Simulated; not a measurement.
**F− with CH2F2: structure and interaction energy**

How do F− and CH2F2 sit together, how strongly do they interact, and which methods get it right?

The runs use an electronic-structure code, Gaussian basis; PBE0-D4 structure, single points in def2-TZVPPD.

Levels: PBE-D4, revPBE-D4, BLYP-D4, r2SCAN-D4, B97M-V, PBE0-D4, B3LYP-D4, HSE06-D4, wB97X-V, wB97M-V, B2PLYP, Hartree-Fock, MP2, CCSD, CCSD(T). The reference is CCSD(T) extrapolated to the basis limit.

Correlated methods freeze the cores. B3LYP uses VWN-RPA correlation. B2PLYP carries no dispersion term here.

163 further runs of the same task are left out: 163 set aside as unsound or not needed. Runs told in other sessions of the task aren't counted.

## Step 1: The starting structure

The pair, from a GFN2-xTB docking trial: 6 atoms, charge -1, spin multiplicity 1.

Atoms are counted from 1 here; the program's logs count them from 0.

Bond lengths: F2–C3 1.369 Å, C3–F4 1.371 Å, C3–H5 1.150 Å, C3–H6 1.098 Å. Angles: F2–C3–F4 105.4°, F2–C3–H5 111.9°, F2–C3–H6 107.2°, F4–C3–H5 111.6°, F4–C3–H6 107.2°, H5–C3–H6 113.1°.

Geometry (Å):

```
F    -0.8953    1.0993   -1.8095
F    -0.0244   -1.5244    0.3532
C     0.1196   -0.1631    0.3405
F     1.4534    0.0634    0.5598
H    -0.2295    0.2955   -0.6541
H    -0.4239    0.2293    1.2101
```

Atoms 1 to 1 are fragment A (F−), the rest fragment B (CH2F2).

## Step 2: A first relaxation in a small basis

The input, pre/in.yaml:

```yaml
crystal:
  periodic: [false, false, false]
  atoms:
    - {symbol: F, position_ang: [-0.895300, 1.099300, -1.809500]}
    - {symbol: F, position_ang: [-0.024400, -1.524400, 0.353200]}
    - {symbol: C, position_ang: [0.119600, -0.163100, 0.340500]}
    - {symbol: F, position_ang: [1.453400, 0.063400, 0.559800]}
    - {symbol: H, position_ang: [-0.229500, 0.295500, -0.654100]}
    - {symbol: H, position_ang: [-0.423900, 0.229300, 1.210100]}
basis:
  gaussian: {orbitals: def2-SVPD}
total_charge: -1
hamiltonian: {xc: pbe, dispersion: d4}
relax: {f_tol: 0.03, max_steps: 250}
```

On the command line:

```sh
dft run in.yaml --threads 4 --pin off --events-out ev --progress --plain --max-ram 9574MiB
```

What it wrote, cut to the lines that bear on the results:

```text
Functional definition: PBE
  name "PBE"
  cite "Perdew, Burke & Ernzerhof, Phys. Rev. Lett. 77, 3865 (1996) doi:10.1103/PhysRevLett.77.3865"
  parent pbe
[...]
852 factors; their error is unknown
[...]
mean field -9205.80130260 eV, -338.3069579543 hartree, gradient 2.4e-5 eV, S^2 0.000000; 0 other end points of the search recorded, 0 dependent functions left out
[...]
reference -9205.80134193 eV, -338.3069593997 hartree; 18, 18 occupied and 87, 87 virtual orbitals, 852 factors
relax step   1: F+E_penalty+E_count = -9205.86171738 eV  Δ(F+E_penalty+E_count) = +0.000e0 eV  max|allowed force component| = 1.220e0 eV/Å  Δτ_max = 0.0000 Å  (28 SCF iters, accepted)
[...]
reference -9205.85094223 eV, -338.3087821770 hartree; 18, 18 occupied and 87, 87 virtual orbitals, 852 factors
Total energy: -9205.91074435 eV, -338.3109798643 hartree
Atom 0 at    -0.903689     1.102021    -1.852124 Å, force     0.010012    -0.011814     0.014698 eV/Å
Atom 1 at    -0.039694    -1.550477     0.348547 Å, force    -0.001931    -0.002034     0.000503 eV/Å
Atom 2 at     0.117354    -0.157244     0.341225 Å, force    -0.009085     0.010025     0.021548 eV/Å
Atom 3 at     1.481049     0.074148     0.571310 Å, force    -0.000383     0.000867     0.001531 eV/Å
Atom 4 at    -0.239260     0.313519    -0.653832 Å, force    -0.012096     0.014649    -0.029762 eV/Å
Atom 5 at    -0.415860     0.218034     1.244874 Å, force     0.013483    -0.011693    -0.008519 eV/Å
Dipole moment:     0.516858    -0.649147     1.194281 e Å
```

Run time: 3.2 s. Hardware: 4 threads of Arm Neoverse V1, shared host.

Relaxation path:

```tsv
step	energy from step 1 (eV)	largest force component (eV/Å)
1	0.0000	1.2200
2	-0.0395	0.5275
3	-0.0485	0.1015
4	-0.0490	0.0298
```

Distances of close pairs at the start and the end, largest changes first:

```tsv
bond	before (Å)	after (Å)	change (Å)
F2–C3	1.369	1.402	+0.033
C3–F4	1.371	1.402	+0.032
C3–H6	1.098	1.114	+0.016
C3–H5	1.150	1.157	+0.008
```

## Step 3: Relaxation at PBE0-D4

The input, relax/in.yaml:

```yaml
crystal:
  periodic: [false, false, false]
  atoms:
    - {symbol: F, position_ang: [-0.903689, 1.102021, -1.852124]}
    - {symbol: F, position_ang: [-0.039694, -1.550477, 0.348547]}
    - {symbol: C, position_ang: [0.117354, -0.157244, 0.341225]}
    - {symbol: F, position_ang: [1.481049, 0.074148, 0.571310]}
    - {symbol: H, position_ang: [-0.239260, 0.313519, -0.653832]}
    - {symbol: H, position_ang: [-0.415860, 0.218034, 1.244874]}
basis:
  gaussian: {orbitals: def2-TZVPD}
total_charge: -1
hamiltonian: {xc: pbe0, dispersion: d4}
relax: {f_tol: 0.005, max_steps: 200}
```

On the command line:

```sh
dft run in.yaml --threads 4 --pin off --events-out ev --progress --plain --max-ram 9574MiB
```

What it wrote, cut to the lines that bear on the results:

```text
Functional definition: PBE0
  name "PBE0"
  cite "Adamo & Barone, J. Chem. Phys. 110, 6158 (1999) doi:10.1063/1.478522"
[... 2 set-up lines as earlier in the session ...]
[...]
867 factors; their error is unknown
[...]
mean field -9216.03950563 eV, -338.6832049761 hartree, gradient 1.9e-5 eV, S^2 0.000000; 0 other end points of the search recorded, 0 dependent functions left out
[...]
Atom 2 at     0.119786    -0.159214     0.341602 Å, force    -0.000118     0.000162    -0.000432 eV/Å
Atom 3 at     1.462083     0.068238     0.567184 Å, force     0.000105     0.000115     0.000139 eV/Å
Atom 4 at    -0.228295     0.300630    -0.630879 Å, force    -0.000127     0.000057     0.000421 eV/Å
Atom 5 at    -0.411970     0.217188     1.224901 Å, force     0.000200    -0.000161    -0.000155 eV/Å
Dipole moment:     0.541665    -0.677698     1.238176 e Å
```

It took 12 s on 4 threads of Arm Neoverse V1, shared host.

Relaxation path:

```tsv
step	energy from step 1 (eV)	largest force component (eV/Å)
1	0.0000	0.7508
2	-0.0222	0.3294
3	-0.0268	0.0789
4	-0.0279	0.1366
5	-0.0281	0.0123
6	-0.0281	0.0097
7	-0.0281	0.0004
```

Close pairs (by a distance rule), those that changed most:

```tsv
bond	before (Å)	after (Å)	change (Å)
C3–H5	1.157	1.131	-0.026
C3–F4	1.402	1.380	-0.022
F2–C3	1.402	1.380	-0.022
C3–H6	1.114	1.098	-0.017
```

The shortest distance between the fragments is F1–H5, 1.61 Å.

Counterpoise needs three runs a level at this geometry: the pair (ab), and each fragment in the basis of the whole pair, with ghost atoms in place of the other (a, b).

## Step 4: wB97X-V/def2-TZVPPD

The input, ab/in.yaml:

```yaml
crystal:
  periodic: [false, false, false]
  atoms:
    - {symbol: F, position_ang: [-0.906585, 1.103633, -1.849921]}
    - {symbol: F, position_ang: [-0.035120, -1.530475, 0.347113]}
    - {symbol: C, position_ang: [0.119786, -0.159214, 0.341602]}
    - {symbol: F, position_ang: [1.462083, 0.068238, 0.567184]}
    - {symbol: H, position_ang: [-0.228295, 0.300630, -0.630879]}
    - {symbol: H, position_ang: [-0.411970, 0.217188, 1.224901]}
basis:
  gaussian: {orbitals: "def2-TZVPPD.json"}
total_charge: -1
hamiltonian: {xc: {name: wB97X-V}}
```

The input, a/in.yaml:

```yaml
crystal:
  periodic: [false, false, false]
  atoms:
    - {symbol: F, position_ang: [-0.906585, 1.103633, -1.849921]}
basis:
  gaussian:
    orbitals: "def2-TZVPPD.json"
    ghost_atoms:
      - {symbol: F, position_ang: [-0.035120, -1.530475, 0.347113]}
      - {symbol: C, position_ang: [0.119786, -0.159214, 0.341602]}
      - {symbol: F, position_ang: [1.462083, 0.068238, 0.567184]}
      - {symbol: H, position_ang: [-0.228295, 0.300630, -0.630879]}
      - {symbol: H, position_ang: [-0.411970, 0.217188, 1.224901]}
total_charge: -1
hamiltonian: {xc: {name: wB97X-V}}
```

The input, b/in.yaml:

```yaml
crystal:
  periodic: [false, false, false]
  atoms:
    - {symbol: F, position_ang: [-0.035120, -1.530475, 0.347113]}
    - {symbol: C, position_ang: [0.119786, -0.159214, 0.341602]}
    - {symbol: F, position_ang: [1.462083, 0.068238, 0.567184]}
    - {symbol: H, position_ang: [-0.228295, 0.300630, -0.630879]}
    - {symbol: H, position_ang: [-0.411970, 0.217188, 1.224901]}
basis:
  gaussian:
    orbitals: "def2-TZVPPD.json"
    ghost_atoms:
      - {symbol: F, position_ang: [-0.906585, 1.103633, -1.849921]}
hamiltonian: {xc: {name: wB97X-V}}
```

The basis file named in the input lies beside it (Basis Set Exchange, JSON).

The same command starts each run, in its folder.

On the command line:

```sh
dft run in.yaml --threads 4 --pin off --events-out ev --progress --plain --max-ram 9574MiB
```

Output in ab, cut to the lines that bear on the results:

```text
Functional definition: wB97X-V
  name "wB97X-V"
  cite "Mardirossian & Head-Gordon, Phys. Chem. Chem. Phys. 16, 9904 (2014) doi:10.1039/C3CP54374A"
  cite "Becke, J. Chem. Phys. 107, 8554 (1997) doi:10.1063/1.475007"
  cite "Vydrov & Van Voorhis, J. Chem. Phys. 133, 244103 (2010) doi:10.1063/1.3521275"
[...]
      + integral(e_c_pw_opposite_spin*poly(b97_u_opposite, cos0, cos1)) + vv10(b, c)
883 factors; their error is unknown
255 factors; integrals over basis functions are off by at most 3.9e-5 eV
[...]
mean field -9222.10983245 eV, -338.9062853721 hartree, gradient 1.1e-5 eV, S^2 0.000000; 0 other end points of the search recorded, 0 dependent functions left out
reference -9222.10982999 eV, -338.9062852815 hartree; 18, 18 occupied and 173, 173 virtual orbitals, 883 factors
Total energy: -9222.10982999 eV, -338.9062852815 hartree
```

Output in a, cut to the lines that bear on the results:

```text
[... 5 set-up lines as earlier in the session ...]
[...]
      + integral(e_c_pw_opposite_spin*poly(b97_u_opposite, cos0, cos1)) + vv10(b, c)
841 factors; their error is unknown
252 factors; integrals over basis functions are off by at most 4.1e-5 eV
[...]
mean field -2717.30925977 eV, -99.8592734383 hartree, gradient 4.5e-5 eV, S^2 0.000000; 0 other end points of the search recorded, 0 dependent functions left out
reference -2717.30925759 eV, -99.8592733580 hartree; 5, 5 occupied and 186, 186 virtual orbitals, 841 factors
Total energy: -2717.30925759 eV, -99.8592733580 hartree
```

Output in b, cut to the lines that bear on the results:

```text
[... 5 set-up lines as earlier in the session ...]
[...]
      + integral(e_c_pw_opposite_spin*poly(b97_u_opposite, cos0, cos1)) + vv10(b, c)
878 factors; their error is unknown
254 factors; integrals over basis functions are off by at most 4.0e-5 eV
[...]
mean field -6503.86556539 eV, -239.0126510497 hartree, gradient 3.5e-5 eV, S^2 0.000000; 0 other end points of the search recorded, 0 dependent functions left out
reference -6503.86556309 eV, -239.0126509651 hartree; 13, 13 occupied and 178, 178 virtual orbitals, 878 factors
Total energy: -6503.86556309 eV, -239.0126509651 hartree
```

They took 3.3 s (ab), 2.5 s (a), 3 s (b) on 4 threads of Arm Neoverse V1, shared host; peak memory 0.45 GiB.

E(ab) − E(a) − E(b) = -90.21 kJ/mol.

## Step 5: wB97M-V/def2-TZVPPD

Each input of step 4 (ab, a, b) changes in the same lines:

```diff
-hamiltonian: {xc: {name: wB97X-V}}
+hamiltonian: {xc: {name: wB97M-V}}
```

One command serves all of them, each in its own folder.

On the command line:

```sh
dft run in.yaml --threads 4 --pin off --events-out ev --progress --plain --max-ram 9574MiB
```

ab printed, cut to the lines that bear on the results:

```text
Functional definition: wB97M-V
  name "wB97M-V"
  cite "Mardirossian & Head-Gordon, J. Chem. Phys. 144, 214110 (2016) doi:10.1063/1.4952647"
[... 2 set-up lines as earlier in the session ...]
  # Of w^i u^j: cxij and so on, Table III.
[...]
  gx(w, u) = 1 - cx + cx01*u + cx10*w
[...]
      + integral(e_c_pw_mod_opposite_spin*gos(b97_w_opposite, b97_u_opposite)) + vv10(b, c)
883 factors; their error is unknown
255 factors; integrals over basis functions are off by at most 3.9e-5 eV
[...]
mean field -9222.67387471 eV, -338.9270135429 hartree, gradient 7.2e-5 eV, S^2 0.000000; 0 other end points of the search recorded, 0 dependent functions left out
reference -9222.67393414 eV, -338.9270157266 hartree; 18, 18 occupied and 173, 173 virtual orbitals, 883 factors
Total energy: -9222.67393414 eV, -338.9270157266 hartree
```

a printed, cut to the lines that bear on the results:

```text
[... 5 set-up lines as earlier in the session ...]
  # Of w^i u^j: cxij and so on, Table III.
[...]
  gx(w, u) = 1 - cx + cx01*u + cx10*w
[...]
      + integral(e_c_pw_mod_opposite_spin*gos(b97_w_opposite, b97_u_opposite)) + vv10(b, c)
841 factors; their error is unknown
252 factors; integrals over basis functions are off by at most 4.1e-5 eV
[...]
mean field -2717.60322756 eV, -99.8700765551 hartree, gradient 3.7e-5 eV, S^2 0.000000; 0 other end points of the search recorded, 0 dependent functions left out
reference -2717.60328351 eV, -99.8700786114 hartree; 5, 5 occupied and 186, 186 virtual orbitals, 841 factors
Total energy: -2717.60328351 eV, -99.8700786114 hartree
```

Output in b, cut to the lines that bear on the results:

```text
[... 5 set-up lines as earlier in the session ...]
  # Of w^i u^j: cxij and so on, Table III.
[...]
  gx(w, u) = 1 - cx + cx01*u + cx10*w
[...]
      + integral(e_c_pw_mod_opposite_spin*gos(b97_w_opposite, b97_u_opposite)) + vv10(b, c)
878 factors; their error is unknown
254 factors; integrals over basis functions are off by at most 4.0e-5 eV
[...]
mean field -6504.12790828 eV, -239.0222919729 hartree, gradient 3.5e-5 eV, S^2 0.000000; 0 other end points of the search recorded, 0 dependent functions left out
reference -6504.12796539 eV, -239.0222940718 hartree; 13, 13 occupied and 178, 178 virtual orbitals, 878 factors
Total energy: -6504.12796539 eV, -239.0222940718 hartree
```

Times: 3.8 s (ab), 2.6 s (a), 3.1 s (b) on 4 threads of Arm Neoverse V1, shared host; peak memory 0.46 GiB.

Interaction energy, ab − a − b: -90.96 kJ/mol.

## Step 6: B2PLYP/def2-TZVPPD

The same edit goes into each in.yaml of step 5 (ab, a, b):

```diff
-hamiltonian: {xc: {name: wB97M-V}}
+hamiltonian: {xc: {name: B2PLYP}}
```

One command serves all of them, each in its own folder.

On the command line:

```sh
dft run in.yaml --threads 4 --pin off --events-out ev --progress --plain --max-ram 9574MiB
```

Log of ab, cut to the lines that bear on the results:

```text
Functional definition: B2PLYP
  name "B2PLYP"
  cite "Grimme, J. Chem. Phys. 124, 034108 (2006) doi:10.1063/1.2148954"
  cite "Becke, Phys. Rev. A 38, 3098 (1988) doi:10.1103/PhysRevA.38.3098"
  cite "Lee, Yang & Parr, Phys. Rev. B 37, 785 (1988) doi:10.1103/PhysRevB.37.785"
[...]
1192 factors; integrals over basis functions are off by at most 1.2e-3 eV
[...]
mean field -9211.63602202 eV, -338.5213799381 hartree, gradient 4.3e-6 eV, S^2 0.000000; 0 other end points of the search recorded, 0 dependent functions left out
4 core orbitals not correlated: weight in the atoms' cores, before any rotation towards them, 1.000 or more for the frozen orbitals, at most 0.000 for the correlated occupied ones
reference -9211.63618409 eV, -338.5213858941 hartree; 14, 14 occupied and 173, 173 virtual orbitals, 1192 factors
second order -31.29735642 eV of doubles, -0.00000000 eV of singles
Total energy: -9220.08647032 eV, -338.8319281853 hartree
```

a printed, cut to the lines that bear on the results:

```text
[... 5 set-up lines as earlier in the session ...]
[...]
1184 factors; integrals over basis functions are off by at most 1.1e-3 eV
[...]
mean field -2714.40615261 eV, -99.7525862179 hartree, gradient 1.6e-6 eV, S^2 0.000000; 1 other end points of the search recorded, 0 dependent functions left out
1 core orbitals not correlated: weight in the atoms' cores, before any rotation towards them, 1.000 or more for the frozen orbitals, at most 0.000 for the correlated occupied ones
reference -2714.40628176 eV, -99.7525909641 hartree; 4, 4 occupied and 186, 186 virtual orbitals, 1184 factors
second order -9.46078011 eV of doubles, -0.00000000 eV of singles
Total energy: -2716.96069239 eV, -99.8464638233 hartree
```

b printed, cut to the lines that bear on the results:

```text
[... 5 set-up lines as earlier in the session ...]
[...]
1187 factors; integrals over basis functions are off by at most 1.2e-3 eV
[...]
mean field -6496.30791359 eV, -238.7349124687 hartree, gradient 5.0e-6 eV, S^2 0.000000; 0 other end points of the search recorded, 0 dependent functions left out
3 core orbitals not correlated: weight in the atoms' cores, before any rotation towards them, 1.000 or more for the frozen orbitals, at most 0.000 for the correlated occupied ones
reference -6496.30805461 eV, -238.7349176513 hartree; 10, 10 occupied and 178, 178 virtual orbitals, 1187 factors
second order -21.89086140 eV of doubles, -0.00000000 eV of singles
Total energy: -6502.21858719 eV, -238.9521257173 hartree
```

Times: 2.5 s (ab), 1.9 s (a), 2 s (b) on 4 threads of Arm Neoverse V1, shared host.

E(ab) − E(a) − E(b) = -87.53 kJ/mol.

## Step 7: B97M-V/def2-TZVPPD

Each input of step 6 (ab, a, b) changes in the same lines:

```diff
-hamiltonian: {xc: {name: B2PLYP}}
+hamiltonian: {xc: {name: B97M-V}}
```

One command serves all of them, each in its own folder.

On the command line:

```sh
dft run in.yaml --threads 4 --pin off --events-out ev --progress --plain --max-ram 9574MiB
```

ab printed, cut to the lines that bear on the results:

```text
Functional definition: B97M-V
  name "B97M-V"
  cite "Mardirossian & Head-Gordon, J. Chem. Phys. 142, 074111 (2015) doi:10.1063/1.4907719"
[... 2 set-up lines as earlier in the session ...]
  # Of w^i u^j: cxij and so on, Table III.
[...]
  gx(w, u) = cx00 + cx01*u + cx02*u^2 + (cx10 + cx11*u)*w
[...]
  gos(w, u) = cos00 + cos01*u + cos03*u^3 + cos10*w + cos32*w^3*u^2
[...]
      + integral(e_c_pw_mod_opposite_spin*gos(b97_w_opposite, b97_u_opposite)) + vv10(b, c)
883 factors; their error is unknown
[...]
mean field -9222.03018456 eV, -338.9033583660 hartree, gradient 4.4e-5 eV, S^2 0.000000; 0 other end points of the search recorded, 0 dependent functions left out
reference -9222.03025738 eV, -338.9033610420 hartree; 18, 18 occupied and 173, 173 virtual orbitals, 883 factors
Total energy: -9222.03025738 eV, -338.9033610420 hartree
```

Output in a, cut to the lines that bear on the results:

```text
[... 5 set-up lines as earlier in the session ...]
  # Of w^i u^j: cxij and so on, Table III.
[...]
  gx(w, u) = cx00 + cx01*u + cx02*u^2 + (cx10 + cx11*u)*w
[...]
  gos(w, u) = cos00 + cos01*u + cos03*u^3 + cos10*w + cos32*w^3*u^2
[...]
      + integral(e_c_pw_mod_opposite_spin*gos(b97_w_opposite, b97_u_opposite)) + vv10(b, c)
841 factors; their error is unknown
[...]
mean field -2717.16690507 eV, -99.8540419995 hartree, gradient 2.2e-5 eV, S^2 0.000000; 0 other end points of the search recorded, 0 dependent functions left out
reference -2717.16698614 eV, -99.8540449788 hartree; 5, 5 occupied and 186, 186 virtual orbitals, 841 factors
Total energy: -2717.16698614 eV, -99.8540449788 hartree
```

Log of b, cut to the lines that bear on the results:

```text
[... 5 set-up lines as earlier in the session ...]
  # Of w^i u^j: cxij and so on, Table III.
[...]
  gx(w, u) = cx00 + cx01*u + cx02*u^2 + (cx10 + cx11*u)*w
[...]
  gos(w, u) = cos00 + cos01*u + cos03*u^3 + cos10*w + cos32*w^3*u^2
[...]
      + integral(e_c_pw_mod_opposite_spin*gos(b97_w_opposite, b97_u_opposite)) + vv10(b, c)
878 factors; their error is unknown
[...]
mean field -6503.94408957 eV, -239.0155367601 hartree, gradient 4.9e-5 eV, S^2 0.000000; 0 other end points of the search recorded, 0 dependent functions left out
reference -6503.94415738 eV, -239.0155392522 hartree; 13, 13 occupied and 178, 178 virtual orbitals, 878 factors
Total energy: -6503.94415738 eV, -239.0155392522 hartree
```

They took 4.2 s (ab), 2.3 s (a), 3.1 s (b) on 4 threads of Arm Neoverse V1, shared host.

Interaction energy, ab − a − b: -88.68 kJ/mol.

## Step 8: CCSD(T)/def2-TZVPPD

The same edit goes into each in.yaml of step 7 (ab, a, b):

```diff
-hamiltonian: {xc: {name: B97M-V}}
+correlation: {method: ccsd_t}
```

One command serves all of them, each in its own folder.

On the command line:

```sh
dft run in.yaml --threads 4 --pin off --events-out ev --progress --plain --max-ram 9574MiB
```

ab printed, cut to the lines that bear on the results:

```text
Functional definition: HF
  name "HF"
  cite "Fock, Z. Phys. 61, 126 (1930) doi:10.1007/BF01340294"
[... 1 set-up line as earlier in the session ...]
[...]
1192 factors; integrals over basis functions are off by at most 1.2e-3 eV
[...]
mean field -9183.61932923 eV, -337.4917854685 hartree, gradient 8.7e-6 eV, S^2 0.000000; 0 other end points of the search recorded, 0 dependent functions left out
4 core orbitals not correlated: weight in the atoms' cores, before any rotation towards them, 1.000 or more for the frozen orbitals, at most 0.000 for the correlated occupied ones
reference -9183.61932923 eV, -337.4917854685 hartree; 14, 14 occupied and 173, 173 virtual orbitals, 1192 factors
second order -26.26264862 eV of doubles, -0.00000000 eV of singles
cycle   1  -25.74819898 eV  change    5.1e-1 eV  update   1.2e-1
[...]
cycle  10  -26.43268522 eV  change   -2.5e-5 eV  update   2.5e-5
perturbative correction -0.85288772 eV, -0.0313430457 hartree
Total energy: -9210.90490217 eV, -338.4945117792 hartree
```

Log of a, cut to the lines that bear on the results:

```text
[... 4 set-up lines as earlier in the session ...]
[...]
1184 factors; integrals over basis functions are off by at most 1.1e-3 eV
[...]
mean field -2706.33220684 eV, -99.4558741837 hartree, gradient 2.9e-6 eV, S^2 0.000000; 0 other end points of the search recorded, 0 dependent functions left out
1 core orbitals not correlated: weight in the atoms' cores, before any rotation towards them, 1.000 or more for the frozen orbitals, at most 0.000 for the correlated occupied ones
reference -2706.33220684 eV, -99.4558741837 hartree; 4, 4 occupied and 186, 186 virtual orbitals, 1184 factors
second order -7.84540298 eV of doubles, -0.00000000 eV of singles
cycle   1  -7.44471191 eV  change    4.0e-1 eV  update   9.8e-2
[...]
cycle  14  -7.69018511 eV  change   -5.3e-6 eV  update   2.9e-6
perturbative correction -0.26188608 eV, -0.0096241359 hartree
Total energy: -2714.28427803 eV, -99.7481074097 hartree
```

Output in b, cut to the lines that bear on the results:

```text
[... 4 set-up lines as earlier in the session ...]
[...]
1187 factors; integrals over basis functions are off by at most 1.2e-3 eV
[...]
mean field -6476.40525277 eV, -238.0035031741 hartree, gradient 2.0e-6 eV, S^2 0.000000; 0 other end points of the search recorded, 0 dependent functions left out
3 core orbitals not correlated: weight in the atoms' cores, before any rotation towards them, 1.000 or more for the frozen orbitals, at most 0.000 for the correlated occupied ones
reference -6476.40525277 eV, -238.0035031741 hartree; 10, 10 occupied and 178, 178 virtual orbitals, 1187 factors
second order -18.41923472 eV of doubles, -0.00000000 eV of singles
cycle   1  -18.25828390 eV  change    1.6e-1 eV  update   8.7e-2
[...]
cycle   9  -18.72560128 eV  change   -3.7e-6 eV  update   1.5e-5
perturbative correction -0.59011365 eV, -0.0216862767 hartree
Total energy: -6495.72096770 eV, -238.7133426052 hartree
```

Times: 46 s (ab), 8 s (a), 22 s (b) on 4 threads of Arm Neoverse V1, shared host; peak memory 2.4 GiB.

E(ab) − E(a) − E(b) = -86.80 kJ/mol.

(Continued in part 2 of 2.)
